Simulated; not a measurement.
# SnSe: energy and stress against strain

This session takes SnSe and sets out to see how energy and stress answer to the strain pattern (0, 0, 0, 0, 1, 0).

Computed with an electronic-structure code (DFT PBE+D3(BJ), scalar-relativistic, plane waves, PAW, unless a step's input says otherwise).

## Step 1: Starting point

The structure is cubic, space group Fm-3m (No. 225). Conventional cell: a = 6.020 Å, b = 6.020 Å, c = 6.020 Å, α = 90.00°, β = 90.00°, γ = 90.00°. Sn (site symmetry m-3m) has 6 Se at 3.01 Å as nearest neighbours. Se (site symmetry m-3m) is surrounded by 6 Sn at 3.01 Å.

Coordinates:

```cif
data_structure
_symmetry_space_group_name_H-M 'Fm-3m'
_symmetry_Int_Tables_number 225
_cell_length_a 6.0200
_cell_length_b 6.0200
_cell_length_c 6.0200
_cell_angle_alpha 90.000
_cell_angle_beta 90.000
_cell_angle_gamma 90.000
_cell_volume 218.17
loop_
_atom_site_label
_atom_site_type_symbol
_atom_site_symmetry_multiplicity
_atom_site_Wyckoff_symbol
_atom_site_fract_x
_atom_site_fract_y
_atom_site_fract_z
_atom_site_occupancy
Sn1 Sn 4 a 0.00000 0.00000 0.00000 1
Se1 Se 4 b 0.50000 0.00000 0.00000 1
```

No relaxation comes first: the listed cell is the starting point.

## Step 2: Zero of energy

Reference values: F = -11494.8625 eV; pressure -1.10 GPa; largest force 0.000 eV/Å; gap on the mesh 0.50 eV. It was computed beforehand with the settings of the runs below.

## Step 3: The scan: energy and stress against strain

The cell is strained by ε times the Voigt pattern (0, 0, 0, 0, 1, 0) (xx, yy, zz, yz, xz, xy; engineering shear), with fractional coordinates fixed (clamped ions). The stress on the pattern is the sum of the stress components weighted by it, tension positive.

## Step 4: At ε = -0.0400

input.yaml reads:

```yaml
crystal:
  lattice:
    - [-0.0602, 3.01, 3.01]
    - [2.9498, 0.0, 2.9498]
    - [3.01, 3.01, -0.0602]
  atoms:
    - { symbol: Sn, position: [0.0, 0.0, 0.0] }
    - { symbol: Se, position: [0.5, 0.5, 0.5] }
basis:
  ecutwfc: 420
kpoints:
  mp_grid: { grid: [10, 10, 10] }
hamiltonian:
  xc: pbe
  dispersion: d3bj
scf:
  occupations: { method: gaussian, width: 0.05 }
output:
  forces: true
  stress: true
  eigenvalues: true
```

The log of the run, shortened:

```text
Warning: RAYON_NUM_THREADS=1 ignored (pool sized by the plan → 1); use --threads N
[...]
Pseudopotentials: kind: paw
Pseudopotential: Sn, paw, valence charge 14, recommended cutoff 420 eV (normal), Sn.paw
Pseudopotential: Se, paw, valence charge 16, recommended cutoff 420 eV (normal), Se.paw
Functional definition: PBE
[...]
Crystal: 2 atoms, lattice volume = 54.520 Å³
Basis set: ecut = 420 eV, 1051 PW (Γ), exchange–correlation on 60×60×60 points (8 copies of the dense FFT grid, shifted against one another)
Bands: 19, of which v1, the nominal top of the filled ones, is band 15 counted from 1 (14 counted from 0)
Symmetry: 8 space group operations
Space group: Immm (ITA 71), of the structure as read, at distance tolerance 3.8e-5 Å
k-points: 171 of 1000
[...]
SCF iter   1: F=—  HF=-11494.858448 eV  |F-HF|=—  |Δ(HF+E_count)|=         —  Δρ=6.15e-4  dr2=1.86e-4  ethr=1.77e-3  ⟨swp⟩=5.9  Hψ=15861  notcnv=0
[...]
SCF iter   6: F=-11494.857618 eV  HF=-11494.857618 eV  |F-HF|=3.44e-8  |Δ(HF+E_count)|=   3.03e-7  Δρ=6.05e-6  dr2=1.67e-8  ethr=3.33e-10  ⟨swp⟩=3.0  Hψ=13881  notcnv=0
[...]
SCF converged after 6 iterations
Free energy (F): -11494.857618 eV
[...]
E sigma→0 (E₀):  -11494.857618 eV
Entropy (-TS):   -0.000000 eV (-0.000 meV/atom)
Fermi energy:    9.298364 eV
[...]
--- Forces (eV/Å), atoms counted from 1 ---
  atom   1  Sn     0.00000000     0.00000000     0.00000000
  atom   2  Se     0.00000000    -0.00000000     0.00000000
[...]
--- Stress (GPa, compression-positive) ---
       -1.091544       0.000000       0.734487
        0.000000      -1.128194       0.000000
        0.734487       0.000000      -1.091544
  P = ⅓ Tr σ = -1.1038 GPa (-11.038 kbar)
--- Band table (eV; the first three rows and the last of 171) ---
  k-point 0: bands = ["-38.5805", "-38.5791", "-38.5770", "-38.5723", "-38.5722", "-12.5291", "-12.5267", "-12.5248", "-12.5232", "-12.5205", "-4.7788", "4.0094", "6.7376", "6.8948", "7.0713", "13.3767", "13.3974", "13.4582", "14.6968"]
[...]
```

Wall time 6.2 s (1 thread of an Arm CPU, shared host); peak memory 0.43 GiB.

## Step 5: At ε = 0.0300

input.yaml, as its differences from that of step 4:

```diff
@@ -2,5 +2,5 @@
   lattice:
-    - [-0.0602, 3.01, 3.01]
-    - [2.9498, 0.0, 2.9498]
-    - [3.01, 3.01, -0.0602]
+    - [0.04515, 3.01, 3.01]
+    - [3.05515, 0.0, 3.05515]
+    - [3.01, 3.01, 0.04515]
   atoms:
```

The log of the run, shortened:

```text
[...]
SCF converged after 6 iterations
Free energy (F): -11494.859740 eV
[...]
E sigma→0 (E₀):  -11494.859740 eV
Fermi energy:    9.306947 eV
[...]
--- Forces (eV/Å), atoms counted from 1 ---
  atom   1  Sn     0.00000000    -0.00000000    -0.00000000
  atom   2  Se    -0.00000000     0.00000000     0.00000000
[...]
--- Stress (GPa, compression-positive) ---
       -1.095992       0.000000      -0.550709
        0.000000      -1.116564      -0.000000
       -0.550709      -0.000000      -1.095992
  P = ⅓ Tr σ = -1.1028 GPa (-11.028 kbar)
--- Band table (eV; the first three rows and the last of 171) ---
  k-point 0: bands = ["-38.5825", "-38.5811", "-38.5801", "-38.5762", "-38.5760", "-12.5292", "-12.5277", "-12.5263", "-12.5244", "-12.5225", "-4.7813", "4.0115", "6.7745", "6.8942", "7.0247", "13.3788", "13.3981", "13.4401", "14.7584"]
[...]
```

Run time: 6.4 s. Hardware: 1 thread of an Arm CPU, shared host; peak memory 0.43 GiB.

## Step 6: At ε = -0.0200

input.yaml, as its differences from that of step 5:

```diff
@@ -2,5 +2,5 @@
   lattice:
-    - [0.04515, 3.01, 3.01]
-    - [3.05515, 0.0, 3.05515]
-    - [3.01, 3.01, 0.04515]
+    - [-0.0301, 3.01, 3.01]
+    - [2.9799, 0.0, 2.9799]
+    - [3.01, 3.01, -0.0301]
   atoms:
```

The log of the run, shortened:

```text
Warning: RAYON_NUM_THREADS=1 ignored (pool sized by the plan → 1); use --threads N
[...]
Pseudopotentials: kind: paw
Pseudopotential: Sn, paw, valence charge 14, recommended cutoff 420 eV (normal), Sn.paw
Pseudopotential: Se, paw, valence charge 16, recommended cutoff 420 eV (normal), Se.paw
Functional definition: PBE
[...]
Crystal: 2 atoms, lattice volume = 54.536 Å³
Basis set: ecut = 420 eV, 1063 PW (Γ), exchange–correlation on 60×60×60 points (8 copies of the dense FFT grid, shifted against one another)
Bands: 19, of which v1, the nominal top of the filled ones, is band 15 counted from 1 (14 counted from 0)
Symmetry: 8 space group operations
Space group: Immm (ITA 71), of the structure as read, at distance tolerance 3.8e-5 Å
k-points: 171 of 1000
[...]
SCF iter   1: F=—  HF=-11494.862095 eV  |F-HF|=—  |Δ(HF+E_count)|=         —  Δρ=5.52e-4  dr2=1.40e-4  ethr=1.77e-3  ⟨swp⟩=5.9  Hψ=15814  notcnv=0
[...]
SCF iter   6: F=-11494.861257 eV  HF=-11494.861257 eV  |F-HF|=6.50e-8  |Δ(HF+E_count)|=   5.50e-7  Δρ=9.31e-6  dr2=3.93e-8  ethr=3.33e-10  ⟨swp⟩=3.0  Hψ=14704  notcnv=0
[...]
SCF converged after 6 iterations
Free energy (F): -11494.861257 eV
[...]
E sigma→0 (E₀):  -11494.861257 eV
Fermi energy:    9.314834 eV
[...]
--- Forces (eV/Å), atoms counted from 1 ---
  atom   1  Sn    -0.00000000    -0.00000000     0.00000000
  atom   2  Se     0.00000000     0.00000000     0.00000000
[...]
--- Stress (GPa, compression-positive) ---
       -1.099289       0.000000       0.367103
        0.000000      -1.108410       0.000000
        0.367103       0.000000      -1.099289
  P = ⅓ Tr σ = -1.1023 GPa (-11.023 kbar)
--- Band table (eV; the first three rows and the last of 171) ---
  k-point 0: bands = ["-38.5840", "-38.5828", "-38.5826", "-38.5797", "-38.5793", "-12.5294", "-12.5287", "-12.5277", "-12.5255", "-12.5245", "-4.7832", "4.0129", "6.8128", "6.8938", "6.9796", "13.3832", "13.3987", "13.4242", "14.8216"]
[...]
```

Wall time 6.3 s (1 thread of an Arm CPU, shared host); peak memory 0.43 GiB.

## Step 7: ε = 0.0100

input.yaml, as its differences from that of step 6:

```diff
@@ -2,5 +2,5 @@
   lattice:
-    - [-0.0301, 3.01, 3.01]
-    - [2.9799, 0.0, 2.9799]
-    - [3.01, 3.01, -0.0301]
+    - [0.01505, 3.01, 3.01]
+    - [3.02505, 0.0, 3.02505]
+    - [3.01, 3.01, 0.01505]
   atoms:
```

The log of the run, shortened:

```text
Warning: RAYON_NUM_THREADS=1 ignored (pool sized by the plan → 1); use --threads N
[...]
Pseudopotentials: kind: paw
Pseudopotential: Sn, paw, valence charge 14, recommended cutoff 420 eV (normal), Sn.paw
Pseudopotential: Se, paw, valence charge 16, recommended cutoff 420 eV (normal), Se.paw
Functional definition: PBE
[...]
Crystal: 2 atoms, lattice volume = 54.540 Å³
Basis set: ecut = 420 eV, 1067 PW (Γ), exchange–correlation on 60×60×60 points (8 copies of the dense FFT grid, shifted against one another)
Bands: 19, of which v1, the nominal top of the filled ones, is band 15 counted from 1 (14 counted from 0)
Symmetry: 8 space group operations
Space group: Immm (ITA 71), of the structure as read, at distance tolerance 3.8e-5 Å
k-points: 171 of 1000
[...]
SCF iter   1: F=—  HF=-11494.862991 eV  |F-HF|=—  |Δ(HF+E_count)|=         —  Δρ=5.37e-4  dr2=1.31e-4  ethr=1.77e-3  ⟨swp⟩=5.9  Hψ=15804  notcnv=0
[...]
SCF iter   6: F=-11494.862166 eV  HF=-11494.862166 eV  |F-HF|=1.09e-7  |Δ(HF+E_count)|=   6.97e-7  Δρ=1.21e-5  dr2=6.70e-8  ethr=3.33e-10  ⟨swp⟩=3.0  Hψ=14764  notcnv=0
[...]
SCF converged after 6 iterations
Free energy (F): -11494.862166 eV
[...]
E sigma→0 (E₀):  -11494.862166 eV
Fermi energy:    9.321959 eV
[...]
--- Forces (eV/Å), atoms counted from 1 ---
  atom   1  Sn     0.00000000     0.00000000     0.00000000
  atom   2  Se     0.00000000     0.00000000     0.00000000
[...]
--- Stress (GPa, compression-positive) ---
       -1.101257      -0.000000      -0.183508
       -0.000000      -1.103510      -0.000000
       -0.183508      -0.000000      -1.101257
  P = ⅓ Tr σ = -1.1020 GPa (-11.020 kbar)
--- Band table (eV; the first three rows and the last of 171) ---
  k-point 0: bands = ["-38.5846", "-38.5841", "-38.5834", "-38.5820", "-38.5816", "-12.5293", "-12.5291", "-12.5287", "-12.5262", "-12.5259", "-4.7843", "4.0137", "6.8524", "6.8935", "6.9358", "13.3900", "13.3990", "13.4105", "14.8865"]
[...]
```

Wall time 6.8 s (1 thread of an Arm CPU, shared host); peak memory 0.43 GiB.

## Step 8: All points together

The scan, with free energies counted from the undisturbed cell:

```
      ε  ΔE (meV/atom)  stress on the pattern (GPa)  pressure (GPa)  gap on the mesh (eV)
-0.0400            2.4                        -0.73            -1.1                  0.27
-0.0200            0.6                        -0.37            -1.1                  0.38
 0.0000            0.0                         0.00            -1.1                  0.50
 0.0100            0.2                         0.18            -1.1                  0.44
 0.0300            1.4                         0.55            -1.1                  0.32
```

## Step 9: Summary of results

| quantity | value |
| --- | --- |
| slope of the stress at ε = 0, from the points at -0.0200, 0 and 0.0100 | 18 GPa |

**Reading.** From the stress slope, C55 is about 18 GPa with the ions clamped; letting the atoms relax could not make it stiffer. The reference stands under -1.1 GPa, so this is no zero-stress constant. The undisturbed cell stays the lowest of the sampled points. The gap on the mesh stays between 0.27 and 0.50 eV.
